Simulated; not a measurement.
# HfN: a N vacancy

Aim: put a N vacancy into a supercell of HfN (P6_3/mmc host), relax it, and see where its spin, its levels and any extra charge sit.

Program: an electronic-structure code. Level of theory: DFT PBE, scalar-relativistic, plane waves, PAW. These are calculated values, not measurements.

**1. The structure to begin with**

The structure is hexagonal, space group P6_3/mmc (No. 194). The conventional cell has a = 3.134 Å, b = 3.134 Å, c = 5.417 Å, α = 90.00°, β = 90.00°, γ = 120.00°. Hf (site symmetry -6m2) is surrounded by 6 N at 2.26 Å. N (site symmetry -3m) has 6 Hf at 2.26 Å in its first shell of neighbours.

Structure file:

```xyz
48
Lattice="-4.7009 2.7140 5.4168 4.7009 -2.7140 5.4168 4.7009 8.1421 -5.4168" Properties=species:S:1:pos:R:3 pbc="T T T"
Hf   -1.5670    0.9047    4.0626
Hf    3.1339   -1.8094    4.0626
Hf   -3.1339    3.6187    4.0626
Hf    1.5670    0.9047    4.0626
Hf    4.7009    0.9047    4.0626
Hf    0.0000    3.6187    4.0626
Hf    3.1339    3.6187    4.0626
Hf    3.1339    3.6187   -1.3542
Hf    1.5670    6.3328    4.0626
Hf    1.5670    6.3328   -1.3542
Hf    4.7009    6.3328   -1.3542
Hf    4.7009    6.3328    4.0626
Hf   -3.1339    1.8094    6.7710
Hf    1.5670   -0.9047    6.7710
Hf    0.0000    1.8094    1.3542
Hf    0.0000    1.8094    6.7710
Hf    3.1339    1.8094    6.7710
Hf    3.1339    1.8094    1.3542
Hf    1.5670    4.5234    6.7710
Hf    1.5670    4.5234    1.3542
Hf    4.7009    4.5234    1.3542
Hf    0.0000    7.2375    1.3542
Hf    3.1339    7.2374    1.3542
Hf    7.8348    4.5234    1.3542
N     0.0000    0.0000    0.0000
N     0.0000    0.0000    5.4168
N     3.1339    0.0000    5.4168
N    -1.5670    2.7140    5.4168
N     1.5670    2.7140    5.4168
N     1.5670    2.7140    0.0000
N     4.7009    2.7140    0.0000
N     0.0000    5.4281    0.0000
N     3.1339    5.4281    0.0000
N     3.1339    5.4281    5.4168
N     1.5670    8.1421    0.0000
N     6.2678    5.4281    0.0000
N     0.0000    0.0000    2.7084
N     0.0000    0.0000    8.1252
N    -1.5670    2.7140    2.7084
N     3.1339    0.0000    2.7084
N     1.5670    2.7140    8.1252
N     1.5670    2.7140    2.7084
N     4.7009    2.7140    2.7084
N     0.0000    5.4281    2.7084
N     3.1339    5.4281    2.7084
N     3.1339    5.4281   -2.7084
N     1.5670    8.1421    2.7084
N     6.2678    5.4281    2.7084
```

The runs take a perfect supercell of 48 atoms; the defect goes to fractional position (0.000, 0.000, 0.000).

**2. The perfect supercell**

Contents of input.yaml:

```yaml
crystal:
  lattice:
    - [-4.700862, 2.714044, 5.416768]
    - [4.700862, -2.714044, 5.416768]
    - [4.700862, 8.142132, -5.416767]
  atoms:
    - { symbol: Hf, position: [0.541667, 0.208333, 0.0] }
    - { symbol: Hf, position: [0.041667, 0.708333, 0.0] }
    - { symbol: Hf, position: [0.875, 0.041666, 0.166667] }
    - { symbol: Hf, position: [0.375, 0.541666, 0.166667] }
    - { symbol: Hf, position: [0.208334, 0.875, 0.333333] }
    - { symbol: Hf, position: [0.708334, 0.375, 0.333333] }
    - { symbol: Hf, position: [0.541667, 0.708333, 0.5] }
    - { symbol: Hf, position: [0.041667, 0.208333, 0.5] }
    - { symbol: Hf, position: [0.875, 0.541666, 0.666667] }
    - { symbol: Hf, position: [0.375, 0.041666, 0.666667] }
    - { symbol: Hf, position: [0.208334, 0.375, 0.833333] }
    - { symbol: Hf, position: [0.708334, 0.875, 0.833333] }
    - { symbol: Hf, position: [0.958333, 0.291667, 0.0] }
    - { symbol: Hf, position: [0.458333, 0.791667, 0.0] }
    - { symbol: Hf, position: [0.291666, 0.125, 0.166667] }
    - { symbol: Hf, position: [0.791666, 0.625, 0.166667] }
    - { symbol: Hf, position: [0.625, 0.958334, 0.333333] }
    - { symbol: Hf, position: [0.125, 0.458334, 0.333333] }
    - { symbol: Hf, position: [0.958333, 0.791667, 0.5] }
    - { symbol: Hf, position: [0.458333, 0.291667, 0.5] }
    - { symbol: Hf, position: [0.291666, 0.625, 0.666667] }
    - { symbol: Hf, position: [0.791666, 0.125, 0.666667] }
    - { symbol: Hf, position: [0.625, 0.458334, 0.833333] }
    - { symbol: Hf, position: [0.125, 0.958334, 0.833333] }
    - { symbol: "N", position: [0.0, 0.0, 0.0] }
    - { symbol: "N", position: [0.5, 0.5, 0.0] }
    - { symbol: "N", position: [0.333333, 0.833333, 0.166667] }
    - { symbol: "N", position: [0.833333, 0.333333, 0.166667] }
    - { symbol: "N", position: [0.666667, 0.666667, 0.333333] }
    - { symbol: "N", position: [0.166667, 0.166667, 0.333333] }
    - { symbol: "N", position: [0.0, 0.5, 0.5] }
    - { symbol: "N", position: [0.5, 0.0, 0.5] }
    - { symbol: "N", position: [0.333333, 0.333333, 0.666667] }
    - { symbol: "N", position: [0.833333, 0.833333, 0.666667] }
    - { symbol: "N", position: [0.666667, 0.166667, 0.833333] }
    - { symbol: "N", position: [0.166667, 0.666667, 0.833333] }
    - { symbol: "N", position: [0.25, 0.25, 0.0] }
    - { symbol: "N", position: [0.75, 0.75, 0.0] }
    - { symbol: "N", position: [0.583333, 0.083333, 0.166667] }
    - { symbol: "N", position: [0.083333, 0.583333, 0.166667] }
    - { symbol: "N", position: [0.916667, 0.916667, 0.333333] }
    - { symbol: "N", position: [0.416667, 0.416667, 0.333333] }
    - { symbol: "N", position: [0.25, 0.75, 0.5] }
    - { symbol: "N", position: [0.75, 0.25, 0.5] }
    - { symbol: "N", position: [0.583333, 0.583333, 0.666667] }
    - { symbol: "N", position: [0.083333, 0.083333, 0.666667] }
    - { symbol: "N", position: [0.916667, 0.416667, 0.833333] }
    - { symbol: "N", position: [0.416667, 0.916667, 0.833333] }
basis:
  ecutwfc: 420
  fft_grid_basis: typed
kpoints:
  mp_grid: { grid: [2, 2, 2] }
hamiltonian:
  xc: pbe
  pseudopotentials: { kind: paw }
scf:
  occupations: { method: gaussian, width: 0.05 }
output:
  forces: true
  stress: false
  eigenvalues: true
  bader: false
  write_density: true
  volumetric_format: npy
```

Started as:

```bash
$ dft run input.yaml --threads 8 --pin off --max-ram 16384MiB --backend cpu --events-out ev --progress --plain --runs-dir out
```

Standard output (excerpt; [...] marks lines left out):

```text
Warning: the atoms were moved onto the symmetric positions of the space group found under crystal.symmetry.tolerance 1.0e-5 (fractional; no operation is sought that the atoms, as they stand in a round, miss by more than twice it, and no atom is moved by as much as it), and the run uses [...]
Warning: RAYON_NUM_THREADS=8 ignored (pool sized by the plan → 8); use --threads N
[...]
Pseudopotentials: kind: paw
Pseudopotential: Hf, paw, valence charge 26, recommended cutoff 420 eV (normal), Hf.paw
Pseudopotential: N, paw, valence charge 5, recommended cutoff 420 eV (normal), N.paw
Functional definition: PBE
[...]
Crystal: 48 atoms, lattice volume = 552.872 Å³
Basis set: ecut = 420 eV, 10751 PW (Γ), exchange–correlation on 108×108×150 points (8 copies of the dense FFT grid, shifted against one another)
[...]
SCF iter   8: F=-386606.779400 eV  HF=-386606.779400 eV  |F-HF|=1.16e-10  |Δ(HF+E_count)|=   4.17e-8  Δρ=8.62e-7  dr2=3.42e-9  ethr=7.51e-12  ⟨swp⟩=4.8  Hψ=7561  notcnv=0
[...]
SCF converged after 8 iterations
Free energy (F): -386606.779400 eV
[...]
E sigma→0 (E₀):  -386606.768975 eV
Entropy (-TS):   -0.020851 eV (-0.434 meV/atom)
Fermi energy:    23.232486 eV
[...]
--- Forces (eV/Å), atoms counted from 1 ---
  atom   1  Hf     0.01419265    -0.00819413     0.00000000
  atom   2  Hf     0.01419265    -0.00819413    -0.00000000
  atom   3  Hf     0.01419265    -0.00819413    -0.00000000
  atom   4  Hf     0.01419265    -0.00819413    -0.00000000
  atom   5  Hf     0.01419265    -0.00819413     0.00000000
  atom   6  Hf     0.01419265    -0.00819413     0.00000000
  atom   7  Hf     0.01419265    -0.00819413    -0.00000000
  atom   8  Hf     0.01419265    -0.00819413    -0.00000000
[...]
--- Band table (eV; the first three rows and the last of 5) ---
[...]
```

Run time: 16 s. Hardware: 8 threads of Arm Neoverse V2, shared host; peak memory 5.2 GiB.

**3. Relaxing the defect cell**

Atoms within 3.2 Å of the site are nudged at random by about 0.03 Å, and the nearest get small starting moments, so that symmetry and spin can break.

Contents of input.yaml:

```yaml
crystal:
  lattice:
    - [-4.700862, 2.714044, 5.416768]
    - [4.700862, -2.714044, 5.416768]
    - [4.700862, 8.142132, -5.416767]
  atoms:
    - { symbol: Hf, position: [0.541667, 0.208333, 0.0] }
    - { symbol: Hf, position: [0.0424151078, 0.7117730832, 0.001636298], spin: 0.5 }
    - { symbol: Hf, position: [0.8798125322, 0.0483597507, 0.173124265], spin: 0.5 }
    - { symbol: Hf, position: [0.375, 0.541666, 0.166667] }
    - { symbol: Hf, position: [0.208334, 0.875, 0.333333] }
    - { symbol: Hf, position: [0.708334, 0.375, 0.333333] }
    - { symbol: Hf, position: [0.541667, 0.708333, 0.5] }
    - { symbol: Hf, position: [0.041667, 0.208333, 0.5] }
    - { symbol: Hf, position: [0.875, 0.541666, 0.666667] }
    - { symbol: Hf, position: [0.375, 0.041666, 0.666667] }
    - { symbol: Hf, position: [0.208334, 0.375, 0.833333] }
    - { symbol: Hf, position: [0.7025714105, 0.8761066321, 0.831665586], spin: 0.5 }
    - { symbol: Hf, position: [0.9695458405, 0.2901195254, 0.0085388499], spin: 0.5 }
    - { symbol: Hf, position: [0.458333, 0.791667, 0.0] }
    - { symbol: Hf, position: [0.2949335064, 0.121272928, 0.1659690513], spin: 0.5 }
    - { symbol: Hf, position: [0.791666, 0.625, 0.166667] }
    - { symbol: Hf, position: [0.625, 0.958334, 0.333333] }
    - { symbol: Hf, position: [0.125, 0.458334, 0.333333] }
    - { symbol: Hf, position: [0.958333, 0.791667, 0.5] }
    - { symbol: Hf, position: [0.458333, 0.291667, 0.5] }
    - { symbol: Hf, position: [0.291666, 0.625, 0.666667] }
    - { symbol: Hf, position: [0.791666, 0.125, 0.666667] }
    - { symbol: Hf, position: [0.625, 0.458334, 0.833333] }
    - { symbol: Hf, position: [0.1228090788, 0.9541708658, 0.8306838319], spin: 0.5 }
    - { symbol: "N", position: [0.5, 0.5, 0.0] }
    - { symbol: "N", position: [0.3302941152, 0.8355288471, 0.1627705644] }
    - { symbol: "N", position: [0.8362514333, 0.3431802154, 0.1700509644] }
    - { symbol: "N", position: [0.666667, 0.666667, 0.333333] }
    - { symbol: "N", position: [0.1631141176, 0.1678060389, 0.330834897] }
    - { symbol: "N", position: [0.0, 0.5, 0.5] }
    - { symbol: "N", position: [0.5, 0.0, 0.5] }
    - { symbol: "N", position: [0.333333, 0.333333, 0.666667] }
    - { symbol: "N", position: [0.8333667343, 0.8363833606, 0.6686880949] }
    - { symbol: "N", position: [0.6749943267, 0.1690613534, 0.8378262197] }
    - { symbol: "N", position: [0.1602512576, 0.6741618532, 0.8304232031] }
    - { symbol: "N", position: [0.2503817401, 0.2469669634, -0.0028149917] }
    - { symbol: "N", position: [0.7511155498, 0.7536858255, 0.0035600144] }
    - { symbol: "N", position: [0.583333, 0.083333, 0.166667] }
    - { symbol: "N", position: [0.083333, 0.583333, 0.166667] }
    - { symbol: "N", position: [0.916667, 0.916667, 0.333333] }
    - { symbol: "N", position: [0.416667, 0.416667, 0.333333] }
    - { symbol: "N", position: [0.25, 0.75, 0.5] }
    - { symbol: "N", position: [0.75, 0.25, 0.5] }
    - { symbol: "N", position: [0.583333, 0.583333, 0.666667] }
    - { symbol: "N", position: [0.083333, 0.083333, 0.666667] }
    - { symbol: "N", position: [0.916667, 0.416667, 0.833333] }
    - { symbol: "N", position: [0.416667, 0.916667, 0.833333] }
magnetization:
  spin_polarized: true
basis:
  ecutwfc: 420
  fft_grid_basis: typed
kpoints:
  mp_grid: { grid: [2, 2, 2] }
hamiltonian:
  xc: pbe
  pseudopotentials: { kind: paw }
scf:
  occupations: { method: gaussian, width: 0.05 }
output:
  forces: true
  stress: false
  eigenvalues: false
  bader: false
  write_density: false
  volumetric_format: npy
  populations: true
relax:
  adjacent_minimum: "off"
  max_steps: 30
  f_tol: 0.05
```

Started as:

```bash
$ dft run input.yaml --threads 8 --pin off --max-ram 16384MiB --backend cpu --events-out ev --progress --plain --runs-dir out
```

Standard output:

```text
settings of this run that can trade accuracy for cost: output.eigenvalues: false. Do not mix this run's numbers with those of runs without the same settings; the input reference describes each key
Warning: RAYON_NUM_THREADS=8 ignored (pool sized by the plan → 8); use --threads N
Engine: dft, aarch64-unknown-linux-gnu
[... 4 set-up lines as earlier in the session ...]
  parameter kappa = 0.804
  parameter beta = 0.06672455060314922
  exchange = pbe_x(kappa = kappa, mu = beta*pi^2/3)
  correlation = pbe_c(beta = beta)
Crystal: 47 atoms, lattice volume = 552.872 Å³
Basis set: ecut = 420 eV, 10751 PW (Γ), exchange–correlation on 108×108×150 points (8 copies of the dense FFT grid, shifted against one another)
Bands: 446, of which v1, the nominal top of the filled ones, is band 370 counted from 1 (369 counted from 0)
Symmetry: 1 space group operations
Space group: P1 (ITA 1), of the structure as read, at distance tolerance 8.2e-5 Å
Magnetic group: BNS 1.1 (UNI 1), of the structure as read, at distance tolerance 8.2e-5 Å
k-points: 8
Non-local potential: Hf, projectors of the file, l = 0: 3, l = 1: 2, l = 2: 2, l = 3: 3
Non-local potential: N, projectors of the file, l = 0: 2, l = 1: 2, l = 2: 1
PAW form: soft (Blöchl's): semilocal exchange-correlation on the pseudo side does not see the compensation charge
PAW one-centre angular grid: Hf, 590 points (default); XC on 64 Gauss nodes
PAW one-centre angular grid: N, 110 points (default); XC on 64 Gauss nodes
Initial density: superposition of atomic densities (chi_scale 0.1, normalization cell, long waves kept (reshape's long-wave potential 0.25 eV rms))
Starting moments: Σ|m| = 3 μB on 6 of 47 sites
Initial wavefunctions: pseudopotential atomic-orbital guess
Functional: x = pbe(κ = 0.804, μ = 0.2195149727645171), c = pbe(β = 0.06672455060314922)
iter 1 solved again at ethr=2.99e-3 eV; its pass at ethr=3.10e-3 eV (dr2=2.21e1 eV) is discarded
SCF iter   1: F=—  HF=-386220.283947 eV  |F-HF|=—  |Δ(HF+E_count)|=         —  Δρ=2.65e-2 (↑2.51e-2 ↓2.65e-2)  dr2=2.20e1  dr2_m=9.17e-2  M=0.725 μB ∫|m|=1.186 μB  β_m=0.30  ethr=2.99e-3  ⟨swp⟩=2.0  Hψ=28705  notcnv=0
Mixer restart at iter 1: flushing history
preconditioner: auto → Kerker (q_TF=auto, 2.863 Å⁻¹)  [metal: Δε(μ)=0.004 eV  Ē_g=18.199 eV  σ=0.050 eV  W_gap=0.04  n_scr=204 (ndim 8)  ℏωp=41.5 eV  f_vac=0.000  D(μ)=19.94/eV (n_scr^D=154)]
spin=Collinear: Kerker preconditioning applied to the charge; magnetization (m = ρ↑ − ρ↓) channel mixes plain (no charge-response kernel on spin).
SCF iter   2: F=—  HF=-386219.940185 eV  |F-HF|=—  |Δ(HF+E_count)|=   3.44e-1  Δρ=1.99e-2 (↑1.87e-2 ↓1.99e-2)  dr2=1.38e1  dr2_m=5.61e-2  M=0.462 μB ∫|m|=1.011 μB  β_m=0.65  ethr=2.98e-3  ⟨swp⟩=1.0  Hψ=7136  notcnv=0
SCF iter   3: F=—  HF=-386219.434383 eV  |F-HF|=—  |Δ(HF+E_count)|=   5.06e-1  Δρ=3.99e-3 (↑3.79e-3 ↓3.99e-3)  dr2=1.99e0  dr2_m=2.18e-3  M=0.230 μB ∫|m|=0.415 μB  β_m=0.65  ethr=1.87e-3  ⟨swp⟩=2.7  Hψ=11119  notcnv=0  defer=320
SCF iter   4: F=—  HF=-386219.234801 eV  |F-HF|=—  |Δ(HF+E_count)|=   2.00e-1  Δρ=2.48e-3 (↑2.48e-3 ↓2.37e-3)  dr2=1.16e-1  dr2_m=6.87e-4  M=0.017 μB ∫|m|=0.149 μB  β_m=0.60  ethr=2.69e-4  ⟨swp⟩=2.0  Hψ=11746  notcnv=0  defer=1091
SCF iter   5: F=—  HF=-386219.289377 eV  |F-HF|=—  |Δ(HF+E_count)|=         —  Δρ=1.42e-3 (↑1.42e-3 ↓1.29e-3)  dr2=4.24e-2  dr2_m=2.56e-4  M=0.017 μB ∫|m|=0.105 μB  β_m=0.60  ethr=1.57e-5  ⟨swp⟩=2.1  Hψ=11734  notcnv=0  defer=1073
SCF iter   6: F=—  HF=-386219.315188 eV  |F-HF|=—  |Δ(HF+E_count)|=   2.58e-2  Δρ=8.12e-4 (↑8.12e-4 ↓6.78e-4)  dr2=2.05e-2  dr2_m=1.02e-4  M=0.018 μB ∫|m|=0.074 μB  β_m=0.80  ethr=5.74e-6  ⟨swp⟩=2.0  Hψ=12744  notcnv=0  defer=1073
[... 106 lines left out ...]
    - { symbol: Hf, position: [0.6254425894668212, 0.9591114608413642, 0.3345799297747879] }
    - { symbol: Hf, position: [0.1247043739070351, 0.4568875352362447, 0.33217411300251604] }
    - { symbol: Hf, position: [0.9591996390987783, 0.7916621678449586, 0.4999403824655431] }
    - { symbol: Hf, position: [0.4595350322999563, 0.2919628494971994, 0.500532956081137] }
    - { symbol: Hf, position: [0.2912379934055257, 0.6247436254621048, 0.6659574595169072] }
    - { symbol: Hf, position: [0.7929265145766251, 0.12491369700958237, 0.6683279579080524] }
    - { symbol: Hf, position: [0.6275962300379094, 0.46165252539988766, 0.834232256566059] }
    - { symbol: Hf, position: [0.12698714437849706, 0.9559633080054839, 0.830290334550347] }
    - { symbol: N, position: [0.5002338937546468, 0.5005964554356158, 0.00026603846183168955] }
    - { symbol: N, position: [0.3352581642669903, 0.8320241253925359, 0.1668808497332706] }
    - { symbol: N, position: [0.8316841848976273, 0.3357864203284502, 0.16683057843307764] }
    - { symbol: N, position: [0.6666420929702366, 0.6670636145006769, 0.33319781606545673] }
    - { symbol: N, position: [0.16768190635795696, 0.16801722855707368, 0.335156625834978] }
    - { symbol: N, position: [0.0002516525776712149, 0.5005974800128695, 0.5002670290010296] }
    - { symbol: N, position: [0.5002575459284453, 0.0006101669588297598, 0.5002856645440937] }
    - { symbol: N, position: [0.3338605526489012, 0.3341452901512318, 0.6673678661481354] }
    - { symbol: N, position: [0.8328730729570752, 0.833194171536243, 0.6654261338878573] }
    - { symbol: N, position: [0.6652167620188527, 0.1692026173146504, 0.8336703020952173] }
    - { symbol: N, position: [0.1687838045678537, 0.6654258699712907, 0.8336894168498356] }
    - { symbol: N, position: [0.24484222467641722, 0.24461759629340163, 0.0003186172734336335] }
    - { symbol: N, position: [0.755674178507898, 0.7566603386514525, 0.00025949893531133455] }
    - { symbol: N, position: [0.5832781607126345, 0.08368443450334015, 0.1663405658468708] }
    - { symbol: N, position: [0.08418620996620504, 0.58461515650864, 0.16819598464832486] }
    - { symbol: N, position: [0.9169508434372808, 0.916563031917335, 0.33345765494349083] }
    - { symbol: N, position: [0.416723163832355, 0.4179148506525938, 0.33343364773189293] }
    - { symbol: N, position: [0.2497522391247788, 0.7501327146117863, 0.4993376933992817] }
    - { symbol: N, position: [0.7507296193158045, 0.2510735889167438, 0.5012019590907035] }
    - { symbol: N, position: [0.5837805270724092, 0.5833090673748765, 0.6671202653696994] }
    - { symbol: N, position: [0.08356776875198663, 0.08463691845117816, 0.667086760253395] }
    - { symbol: N, position: [0.9163091318543228, 0.41663609947234986, 0.8323565848092321] }
    - { symbol: N, position: [0.41723822915222425, 0.9175198587794964, 0.8342161059830826] }
--- Löwdin populations: 47 sites ---
  site symbol       q [e]    m [muB]
     0     Hf     25.2964    -0.0000
     1     Hf     25.4009    -0.0000
     2     Hf     25.4002    -0.0000
     3     Hf     25.2929    -0.0000
     4     Hf     25.2985    -0.0000
     5     Hf     25.2905     0.0000
     6     Hf     25.2883    -0.0000
     7     Hf     25.2884    -0.0000
     8     Hf     25.2986    -0.0000
     9     Hf     25.2907    -0.0000
    10     Hf     25.2931    -0.0000
    11     Hf     25.4003    -0.0000
    12     Hf     25.4010    -0.0000
    13     Hf     25.2965    -0.0000
    14     Hf     25.4003    -0.0000
    15     Hf     25.2932    -0.0000
    16     Hf     25.2907    -0.0000
    17     Hf     25.2987    -0.0000
    18     Hf     25.2883    -0.0000
    19     Hf     25.2883    -0.0000
    20     Hf     25.2905     0.0000
    21     Hf     25.2985     0.0000
    22     Hf     25.2930     0.0000
    23     Hf     25.4002     0.0000
    24      N      5.6712     0.0000
    25      N      5.6463     0.0000
    26      N      5.6463     0.0000
    27      N      5.6549     0.0000
    28      N      5.6399     0.0000
    29      N      5.6445     0.0000
    30      N      5.6445     0.0000
    31      N      5.6549     0.0000
    32      N      5.6399     0.0000
    33      N      5.6464     0.0000
    34      N      5.6464     0.0000
    35      N      5.6309    -0.0000
    36      N      5.6310    -0.0000
    37      N      5.6273    -0.0000
    38      N      5.6227    -0.0000
    39      N      5.6334    -0.0000
    40      N      5.6334    -0.0000
    41      N      5.6488    -0.0000
    42      N      5.6488    -0.0000
    43      N      5.6334    -0.0000
    44      N      5.6334    -0.0000
    45      N      5.6227    -0.0000
    46      N      5.6272    -0.0000
  spilling = 0.002157 (of n_electrons = 739.000000)
settings of this run that can trade accuracy for cost: output.eigenvalues: false. Do not mix this run's numbers with those of runs without the same settings; the input reference describes each key
```

Run time: 6.1 min. Hardware: 8 threads of Arm Neoverse V2, shared host; peak memory 8.7 GiB.

| step | energy from step 1 (eV) | largest force component (eV/Å) |
| --- | --- | --- |
| 1 | 0.000 | 1.877 |
| 2 | -0.254 | 1.244 |
| 3 | -0.431 | 0.077 |
| 4 | -0.432 | 0.054 |
| 5 | -0.434 | 0.013 |

(Part 1 of 4 ends here.)
